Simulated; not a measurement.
# HfPd2: scans of the energy surface, part 3 of 3

The task, for HfPd2: relax the cell, break the symmetry and see whether a relaxation comes back and disturb the structure and relax it again.

DFT PBEsol, scalar-relativistic, plane waves, PAW. Earlier steps stand in the parts before.

## Step 4: The reference: the undisturbed cell on the scan's mesh

input.yaml

```yaml
crystal:
  lattice:
    - [-1.6928789483, 1.6928789483, 4.3159459528]
    - [1.6928789483, -1.6928789483, 4.3159459528]
    - [1.6928789483, 1.6928789483, -4.3159459528]
  atoms:
    - { symbol: Hf, position: [0.0, 0.0, 0.0] }
    - { symbol: Pd, position: [0.3380825819, 0.3380825819, 0.0] }
    - { symbol: Pd, position: [0.6619174181, 0.6619174181, 0.0] }
basis:
  ecutwfc: 420
kpoints:
  mp_grid: { grid: [14, 14, 14] }
hamiltonian:
  xc: pbesol
scf:
  occupations: { method: gaussian, width: 0.15 }
output:
  forces: true
  stress: true
  eigenvalues: true
```

Launch:

```sh
$ dft run input.yaml --threads 1 --pin off --max-ram 2560MiB --backend cpu --events-out ev --progress --plain --runs-dir out
```

Log:

```text
Warning: RAYON_NUM_THREADS=1 ignored (pool sized by the plan → 1); use --threads N
basis.fft_grid_basis auto: the FFT boxes are laid along the combinations [[1, 0, 1], [0, 1, 1], [0, 0, 1]] of the cell's own vectors, 3.386, 3.386 and 4.935 Å long. The dense box has 24×24×36 points. Along the cell's own vectors, as sized, it would have 36×36×36, 2.25 times as many. Of the 16 symmetry operations that the crystal satisfies within crystal.symmetry.tolerance (time reversal apart; of a slab, those that keep its plane) the dense box along the cell's own vectors carries 16, and the one as laid loses 12 of those. basis.fft_grid_basis: typed keeps the cell's own vectors: state it where this run's energies or levels are differenced outside the engine with another run's, or held beside a run that keeps those vectors.
Engine: dft, x86_64-unknown-linux-gnu
Pseudopotentials: kind: paw
Pseudopotential: Hf, paw, valence charge 26, recommended cutoff 420 eV (normal), Hf.paw
Pseudopotential: Pd, paw, valence charge 18, recommended cutoff 420 eV (normal), Pd.paw
Functional definition: PBEsol
  exchange = pbesol_x
  correlation = pbesol_c
Crystal: 3 atoms, lattice volume = 49.475 Å³
Basis set: ecut = 420 eV, 967 PW (Γ), FFT grids on a1+a3, a2+a3, a3, exchange–correlation on 48×48×72 points (8 copies of the dense FFT grid, shifted against one another)
Bands: 38, of which v1, the nominal top of the filled ones, is band 31 counted from 1 (30 counted from 0)
Symmetry: 16 space group operations
Space group: I4/mmm (ITA 139), of the structure as read, at distance tolerance 3.7e-5 Å
k-points: 244 of 2744
Non-local potential: Hf, projectors of the file, l = 0: 3, l = 1: 2, l = 2: 2, l = 3: 3
Non-local potential: Pd, projectors of the file, l = 0: 2, l = 1: 2, l = 2: 2, l = 3: 1
PAW form: soft (Blöchl's): semilocal exchange-correlation on the pseudo side does not see the compensation charge
PAW frozen core: Hf, regenerated for the run's functional, and the local potential with it (the file was generated under x = pbe(κ = 0.804, μ = 0.2195149727645171), c = pbe(β = 0.06672455060314922))
PAW frozen core: Pd, regenerated for the run's functional, and the local potential with it (the file was generated under x = pbe(κ = 0.804, μ = 0.2195149727645171), c = pbe(β = 0.06672455060314922))
PAW one-centre angular grid: Hf, 590 points (default); XC on 64 Gauss nodes
PAW one-centre angular grid: Pd, 590 points (default); XC on 64 Gauss nodes
Initial density: superposition of atomic densities (neutral atoms: chi_scale 0, normalization atom), corrected by the library's trained network
Initial wavefunctions: pseudopotential atomic-orbital guess
Functional: x = pbesol(κ = 0.804, μ = 0.12345679012345678), c = pbesol(β = 0.046)
SCF iter   1: F=—  HF=-29413.758504 eV  |F-HF|=—  |Δ(HF+E_count)|=         —  Δρ=9.57e-3  dr2=5.36e-2  ethr=1.77e-3  ⟨swp⟩=5.5  Hψ=33945  notcnv=0
preconditioner: auto → Kerker (q_TF=auto, 2.833 Å⁻¹)  [metal: Δε(μ)=0.011 eV  Ē_g=13.998 eV  σ=0.150 eV  W_gap=0.04  n_scr=14 (ndim 8)  ℏωp=35.0 eV  f_vac=0.000  D(μ)=1.85/eV (n_scr^D=10)]
SCF iter   2: F=—  HF=-29413.751492 eV  |F-HF|=—  |Δ(HF+E_count)|=   7.01e-3  Δρ=3.92e-3  dr2=1.02e-2  ethr=8.65e-5  ⟨swp⟩=1.1  Hψ=11272  notcnv=0
SCF iter   3: F=—  HF=-29413.750127 eV  |F-HF|=—  |Δ(HF+E_count)|=   1.37e-3  Δρ=9.21e-4  dr2=5.98e-4  ethr=1.65e-5  ⟨swp⟩=2.2  Hψ=10905  notcnv=0
SCF iter   4: F=—  HF=-29413.750040 eV  |F-HF|=—  |Δ(HF+E_count)|=   8.61e-5  Δρ=3.79e-4  dr2=1.52e-4  ethr=9.64e-7  ⟨swp⟩=2.0  Hψ=11299  notcnv=0
SCF iter   5: F=—  HF=-29413.749975 eV  |F-HF|=—  |Δ(HF+E_count)|=   6.58e-5  Δρ=1.71e-4  dr2=1.40e-5  ethr=2.45e-7  ⟨swp⟩=2.0  Hψ=15439  notcnv=0
SCF iter   6: F=—  HF=-29413.749960 eV  |F-HF|=—  |Δ(HF+E_count)|=   1.44e-5  Δρ=2.85e-5  dr2=4.31e-7  ethr=2.27e-8  ⟨swp⟩=2.1  Hψ=12068  notcnv=0
SCF iter   7: F=-29413.749960 eV  HF=-29413.749960 eV  |F-HF|=5.52e-9  |Δ(HF+E_count)|=   6.25e-8  Δρ=6.60e-6  dr2=1.70e-8  ethr=1.61e-10  ⟨swp⟩=7.3  Hψ=36998  notcnv=0
SCF 1 converged in 7 iterations: F = -29413.749960 eV  dr2 = 1.70e-8
SCF converged after 7 iterations
Free energy (F): -29413.749960 eV
Harris-Foulkes:  -29413.749960 eV  (|F-HF|=5.52e-9)
Internal energy: -29413.729273 eV  (E = F + TS)
E sigma→0 (E₀):  -29413.739617 eV
Entropy (-TS):   -0.020687 eV (-6.896 meV/atom)
Fermi energy:    20.949823 eV
--- Per-component energies (eV) ---
  E_band       = -187.017384
  E_kinetic    = 1454.416741
  E_local      = -8366.392708  (includes V_loc(G=0)·N_el)
  E_nonlocal   = -802.288471
  E_hartree    = 3729.533584
  E_xc         = -635.340185
  E_vxc        = -691.239897  (∫ρ·V_xc dr)
  E_paw        = -14176.895199  (= ΣΔE_a)
  E_vpaw       = 759.419077  (= ΣTr[D̂ρ^β])
  E_aug_tail   = 0.000402  (compensation charges beyond the density's cutoff)
  E_ewald      = -10618.619578
  E_core_change = 1.856140  (= ΣΔE_core)
  E_smearing   = -0.020687  (= −TS)
  E_closure    = -0.000000  (closes the sum)
  Σ components = -29413.749960   (vs F -29413.749960, Δ=0.00e0)
--- Forces (eV/Å), atoms counted from 1 ---
  atom   1  Hf    -0.00000000     0.00000000     0.00000000
  atom   2  Pd     0.00000000     0.00000000    -0.00310592
  atom   3  Pd    -0.00000000    -0.00000000     0.00310592
  max |Σ_I F_I| component: 1.39e-17 eV/Å
--- Stress (GPa, compression-positive) ---
        0.074077       0.000000       0.000000
        0.000000       0.074077       0.000000
        0.000000       0.000000      -0.027145
  P = ⅓ Tr σ = 0.0403 GPa (0.403 kbar)
--- Band table (eV; the first three rows and the last of 244) ---
  k-point 0: bands = ["-63.4628", "-63.4309", "-40.9586", "-29.2699", "-29.2416", "-29.2416", "-29.1584", "-29.1584", "-29.1080", "-9.6443", "-9.5286", "-9.5286", "9.0666", "9.0884", "9.0884", "9.0899", "9.0992", "9.1067", "9.1067", "13.3100", "16.6380", "17.0674", "17.1862", "17.3824", "17.4538", "18.2445", "18.2445", "18.4217", "18.4217", "19.4008", "20.2661", "22.5026", "22.9193", "22.9193", "25.5459", "25.9024", "29.1510", "32.9873"]
  k-point 1: bands = ["-63.4621", "-63.4314", "-40.9578", "-29.2711", "-29.2432", "-29.2395", "-29.1615", "-29.1586", "-29.1072", "-9.6416", "-9.5404", "-9.5390", "9.0683", "9.0880", "9.0883", "9.0904", "9.0991", "9.1057", "9.1063", "13.4939", "16.6737", "17.0795", "17.2130", "17.3170", "17.4856", "18.2057", "18.2358", "18.2695", "18.5046", "19.2851", "20.4035", "22.5327", "22.8593", "22.9977", "25.4875", "26.2404", "29.2190", "32.1735"]
  k-point 2: bands = ["-63.4601", "-63.4328", "-40.9556", "-29.2738", "-29.2478", "-29.2332", "-29.1707", "-29.1593", "-29.1055", "-9.6345", "-9.5723", "-9.5680", "9.0729", "9.0865", "9.0878", "9.0920", "9.0990", "9.1037", "9.1057", "14.0089", "16.7839", "17.0861", "17.1285", "17.2558", "17.6050", "18.0037", "18.0179", "18.2111", "18.7083", "19.2508", "20.6800", "22.6561", "22.6643", "23.1269", "25.1805", "27.0165", "29.4820", "31.1154"]
  k-point 243: bands = ["-63.4551", "-63.4385", "-40.9593", "-29.2516", "-29.2516", "-29.2003", "-29.1754", "-29.1484", "-29.1484", "-9.6573", "-9.5265", "-9.5265", "9.0697", "9.0886", "9.0886", "9.0916", "9.0972", "9.1048", "9.1048", "15.4094", "15.6962", "15.8264", "15.9936", "17.5884", "17.5884", "17.9207", "18.4919", "18.7587", "18.8329", "18.8329", "20.1043", "22.1058", "24.6651", "24.6651", "24.7625", "25.7410", "27.7743", "27.7743"]
```

Run time: 37 s. Hardware: 1 thread of Intel Xeon at 2.50GHz (Skylake/Cascade Lake), shared host; peak memory 0.6 GiB.

The reference gives a free energy of -29413.7500 eV, pressure 0.04 GPa, largest force 0.003 eV/Å and gap on the mesh none (metal).

## Step 5: Breaking the symmetry

All atoms moved at random, sigma 0.02 Å a component, cell strained at random, sigma 0.03. Displacements in the unstrained cell, with the mean shift removed:

```
atom  ux (Å)  uy (Å)  uz (Å)
 Hf1  -0.007  -0.014   0.018
 Pd2   0.013   0.009   0.016
 Pd3  -0.006   0.005  -0.035
```

Strain (xx, yy, zz, yz, xz, xy; engineering shear): (-0.0184, -0.0041, 0.0099, -0.0919, 0.0152, -0.0072).

## Step 6: Single point of the disturbed structure

input.yaml

```yaml
crystal:
  lattice:
    - [-1.6350914313, 1.4936963023, 4.2677979073]
    - [1.7006901725, -1.8905313053, 4.4491820949]
    - [1.6228579224, 1.8782977965, -4.4234517616]
  atoms:
    - { symbol: Hf, position: [-0.0020464872, 0.0001965395, -0.0061038785] }
    - { symbol: Pd, position: [0.3425923524, 0.3437488646, 0.0064316888] }
    - { symbol: Pd, position: [0.6594541348, 0.6560545959, -0.0003278104] }
basis:
  ecutwfc: 420
kpoints:
  mp_grid: { grid: [14, 14, 14] }
hamiltonian:
  xc: pbesol
scf:
  occupations: { method: gaussian, width: 0.15 }
output:
  forces: true
  stress: true
  eigenvalues: true
```

Launch:

```sh
$ dft run input.yaml --threads 1 --pin off --max-ram 2560MiB --backend cpu --events-out ev --progress --plain --runs-dir out
```

Log:

```text
Warning: RAYON_NUM_THREADS=1 ignored (pool sized by the plan → 1); use --threads N
basis.fft_grid_basis auto: the FFT boxes are laid along the combinations [[1, 0, 1], [0, 1, 1], [-1, 0, 0]] of the cell's own vectors, 3.376, 3.324 and 4.808 Å long. The dense box has 24×24×36 points. Along the cell's own vectors, as sized, it would have 36×36×36, 2.25 times as many. basis.fft_grid_basis: typed keeps the cell's own vectors: state it where this run's energies or levels are differenced outside the engine with another run's, or held beside a run that keeps those vectors.
[... 7 set-up lines as earlier in the session ...]
Crystal: 3 atoms, lattice volume = 48.740 Å³
Basis set: ecut = 420 eV, 955 PW (Γ), FFT grids on a1+a3, a2+a3, −a1, exchange–correlation on 48×48×72 points (8 copies of the dense FFT grid, shifted against one another)
Bands: 38, of which v1, the nominal top of the filled ones, is band 31 counted from 1 (30 counted from 0)
Symmetry: 1 space group operations
Space group: P1 (ITA 1), of the structure as read, at distance tolerance 3.7e-5 Å
k-points: 1376 of 2744 (time reversal used)
[... 10 set-up lines as earlier in the session ...]
SCF iter   1: F=—  HF=-29413.632881 eV  |F-HF|=—  |Δ(HF+E_count)|=         —  Δρ=1.01e-2  dr2=6.10e-2  ethr=1.77e-3  ⟨swp⟩=5.3  Hψ=191790  notcnv=0
preconditioner: auto → Kerker (q_TF=auto, 2.840 Å⁻¹)  [metal: Δε(μ)=0.001 eV  Ē_g=14.072 eV  σ=0.150 eV  W_gap=0.00  n_scr=16 (ndim 8)  ℏωp=35.3 eV  f_vac=0.000  D(μ)=1.78/eV (n_scr^D=10)]
SCF iter   2: F=—  HF=-29413.624823 eV  |F-HF|=—  |Δ(HF+E_count)|=   8.06e-3  Δρ=4.18e-3  dr2=1.21e-2  ethr=9.83e-5  ⟨swp⟩=1.1  Hψ=63493  notcnv=0
SCF iter   3: F=—  HF=-29413.623112 eV  |F-HF|=—  |Δ(HF+E_count)|=   1.71e-3  Δρ=9.81e-4  dr2=7.23e-4  ethr=1.96e-5  ⟨swp⟩=2.1  Hψ=60380  notcnv=0
```

It took 2.3 min on 1 thread of Intel Xeon at 2.50GHz (Skylake/Cascade Lake), shared host.

Time ran out before the run ended; nothing from it is used below.

## Step 7: The disturbance

Atom 3 moved 0.75 Å. Displacements in the unstrained cell, with the mean shift removed:

```
atom  ux (Å)  uy (Å)  uz (Å)
 Hf1   0.184   0.070  -0.154
 Pd2   0.184   0.070  -0.154
 Pd3  -0.367  -0.140   0.309
```

## Step 8: Single point of the disturbed structure

input.yaml

```yaml
crystal:
  lattice:
    - [-1.6928789483, 1.6928789483, 4.3159459528]
    - [1.6928789483, -1.6928789483, 4.3159459528]
    - [1.6928789483, 1.6928789483, -4.3159459528]
  atoms:
    - { symbol: Hf, position: [0.0028052994, 0.0363889655, 0.0749605546] }
    - { symbol: Pd, position: [0.3408878813, 0.3744715474, 0.0749605546] }
    - { symbol: Pd, position: [0.6563068193, 0.5891394871, -0.1499211091] }
basis:
  ecutwfc: 420
kpoints:
  mp_grid: { grid: [14, 14, 14] }
hamiltonian:
  xc: pbesol
scf:
  occupations: { method: gaussian, width: 0.15 }
output:
  forces: true
  stress: true
  eigenvalues: true
```

Launch:

```sh
$ dft run input.yaml --threads 1 --pin off --max-ram 2560MiB --backend cpu --events-out ev --progress --plain --runs-dir out
```

Log:

```text
Warning: RAYON_NUM_THREADS=1 ignored (pool sized by the plan → 1); use --threads N
basis.fft_grid_basis auto: the FFT boxes are laid along the combinations [[1, 0, 1], [0, 1, 1], [0, 0, 1]] of the cell's own vectors, 3.386, 3.386 and 4.935 Å long. The dense box has 24×24×36 points. Along the cell's own vectors, as sized, it would have 36×36×36, 2.25 times as many. basis.fft_grid_basis: typed keeps the cell's own vectors: state it where this run's energies or levels are differenced outside the engine with another run's, or held beside a run that keeps those vectors.
[... 7 set-up lines as earlier in the session ...]
Crystal: 3 atoms, lattice volume = 49.475 Å³
Basis set: ecut = 420 eV, 967 PW (Γ), FFT grids on a1+a3, a2+a3, a3, exchange–correlation on 48×48×72 points (8 copies of the dense FFT grid, shifted against one another)
Bands: 38, of which v1, the nominal top of the filled ones, is band 31 counted from 1 (30 counted from 0)
[... 2 set-up lines as earlier in the session ...]
k-points: 1376 of 2744 (time reversal used)
[... 10 set-up lines as earlier in the session ...]
SCF iter   1: F=—  HF=-29411.092507 eV  |F-HF|=—  |Δ(HF+E_count)|=         —  Δρ=1.50e-2  dr2=1.40e-1  ethr=1.77e-3  ⟨swp⟩=5.2  Hψ=191989  notcnv=0
preconditioner: auto → Kerker (q_TF=auto, 2.833 Å⁻¹)  [metal: Δε(μ)=0.001 eV  Ē_g=14.061 eV  σ=0.150 eV  W_gap=0.01  n_scr=14 (ndim 8)  ℏωp=35.0 eV  f_vac=0.000  D(μ)=2.11/eV (n_scr^D=14)]
SCF iter   2: F=—  HF=-29411.074712 eV  |F-HF|=—  |Δ(HF+E_count)|=   1.78e-2  Δρ=6.14e-3  dr2=2.63e-2  ethr=2.26e-4  ⟨swp⟩=1.0  Hψ=63296  notcnv=0
```

It took 2 min on 1 thread of Intel Xeon at 2.50GHz (Skylake/Cascade Lake), shared host.

Time ran out before the run ended; nothing from it is used below.

## Step 9: The disturbance

All atoms moved at random, sigma 0.02 Å a component. Displacements in the unstrained cell, with the mean shift removed:

```csv
atom,ux (Å),uy (Å),uz (Å)
Hf1,0.005,-0.004,-0.014
Pd2,-0.005,0.012,0.009
Pd3,0.000,-0.008,0.005
```

## Step 10: The disturbed cell, one point

input.yaml

```yaml
crystal:
  lattice:
    - [-1.6928789483, 1.6928789483, 4.3159459528]
    - [1.6928789483, -1.6928789483, 4.3159459528]
    - [1.6928789483, 1.6928789483, -4.3159459528]
  atoms:
    - { symbol: Hf, position: [-0.0027840205, -0.0001744333, 0.0002407795] }
    - { symbol: Pd, position: [0.3426212132, 0.3375918297, 0.001980497] }
    - { symbol: Pd, position: [0.6601628073, 0.6625826036, -0.0022212764] }
basis:
  ecutwfc: 420
kpoints:
  mp_grid: { grid: [14, 14, 14] }
hamiltonian:
  xc: pbesol
scf:
  occupations: { method: gaussian, width: 0.15 }
output:
  forces: true
  stress: true
  eigenvalues: true
```

Launch:

```sh
$ dft run input.yaml --threads 1 --pin off --max-ram 2560MiB --backend cpu --events-out ev --progress --plain --runs-dir out
```

Log:

```text
Warning: RAYON_NUM_THREADS=1 ignored (pool sized by the plan → 1); use --threads N
basis.fft_grid_basis auto: the FFT boxes are laid along the combinations [[1, 0, 1], [0, 1, 1], [0, 0, 1]] of the cell's own vectors, 3.386, 3.386 and 4.935 Å long. The dense box has 24×24×36 points. Along the cell's own vectors, as sized, it would have 36×36×36, 2.25 times as many. basis.fft_grid_basis: typed keeps the cell's own vectors: state it where this run's energies or levels are differenced outside the engine with another run's, or held beside a run that keeps those vectors.
[... 7 set-up lines as earlier in the session ...]
Crystal: 3 atoms, lattice volume = 49.475 Å³
Basis set: ecut = 420 eV, 967 PW (Γ), FFT grids on a1+a3, a2+a3, a3, exchange–correlation on 48×48×72 points (8 copies of the dense FFT grid, shifted against one another)
Bands: 38, of which v1, the nominal top of the filled ones, is band 31 counted from 1 (30 counted from 0)
[... 2 set-up lines as earlier in the session ...]
k-points: 1376 of 2744 (time reversal used)
[... 10 set-up lines as earlier in the session ...]
SCF iter   1: F=—  HF=-29413.755698 eV  |F-HF|=—  |Δ(HF+E_count)|=         —  Δρ=9.60e-3  dr2=5.40e-2  ethr=1.77e-3  ⟨swp⟩=5.4  Hψ=190892  notcnv=0
preconditioner: auto → Kerker (q_TF=auto, 2.833 Å⁻¹)  [metal: Δε(μ)=0.002 eV  Ē_g=13.998 eV  σ=0.150 eV  W_gap=0.01  n_scr=14 (ndim 8)  ℏωp=35.0 eV  f_vac=0.000  D(μ)=1.85/eV (n_scr^D=10)]
```

Wall time 1.7 min (1 thread of Intel Xeon at 2.50GHz (Skylake/Cascade Lake), shared host).

It was stopped at the time limit.

## Step 11: What came out

This closing draws on all 3 parts. Changes of volume or cell count from the first structure of part 1.

```
                                                                                quantity                                                                      value
                                                             relaxed cell (conventional)  a = 3.386 Å, b = 3.386 Å, c = 8.632 Å, α = 90.00°, β = 90.00°, γ = 90.00°
                                                                    space group (0.01 Å)                                                           I4/mmm (No. 139)
                                                                                  volume                                                              16.49 Å³/atom
                 formation energy (elements from runs with the same settings, not shown)                                                              -0.80 eV/atom
all atoms moved at random, sigma 0.02 A a component, cell strained at random, sigma 0.03                                                                    timeout
                                                                     atom 3 moved 0.75 A                                                                    timeout
                                     all atoms moved at random, sigma 0.02 A a component                                                                    timeout
```

**Reading.** Relaxation lowered the volume by 1.7 %. Symmetry broken, then relaxed, step 5: this part did not finish, so it gives no result. Test of stability by relaxation, step 7: this part did not finish, so it gives no result. Symmetry broken, then relaxed, step 9: this part did not finish, so it gives no result. The runs treat Hf without spin-orbit coupling.
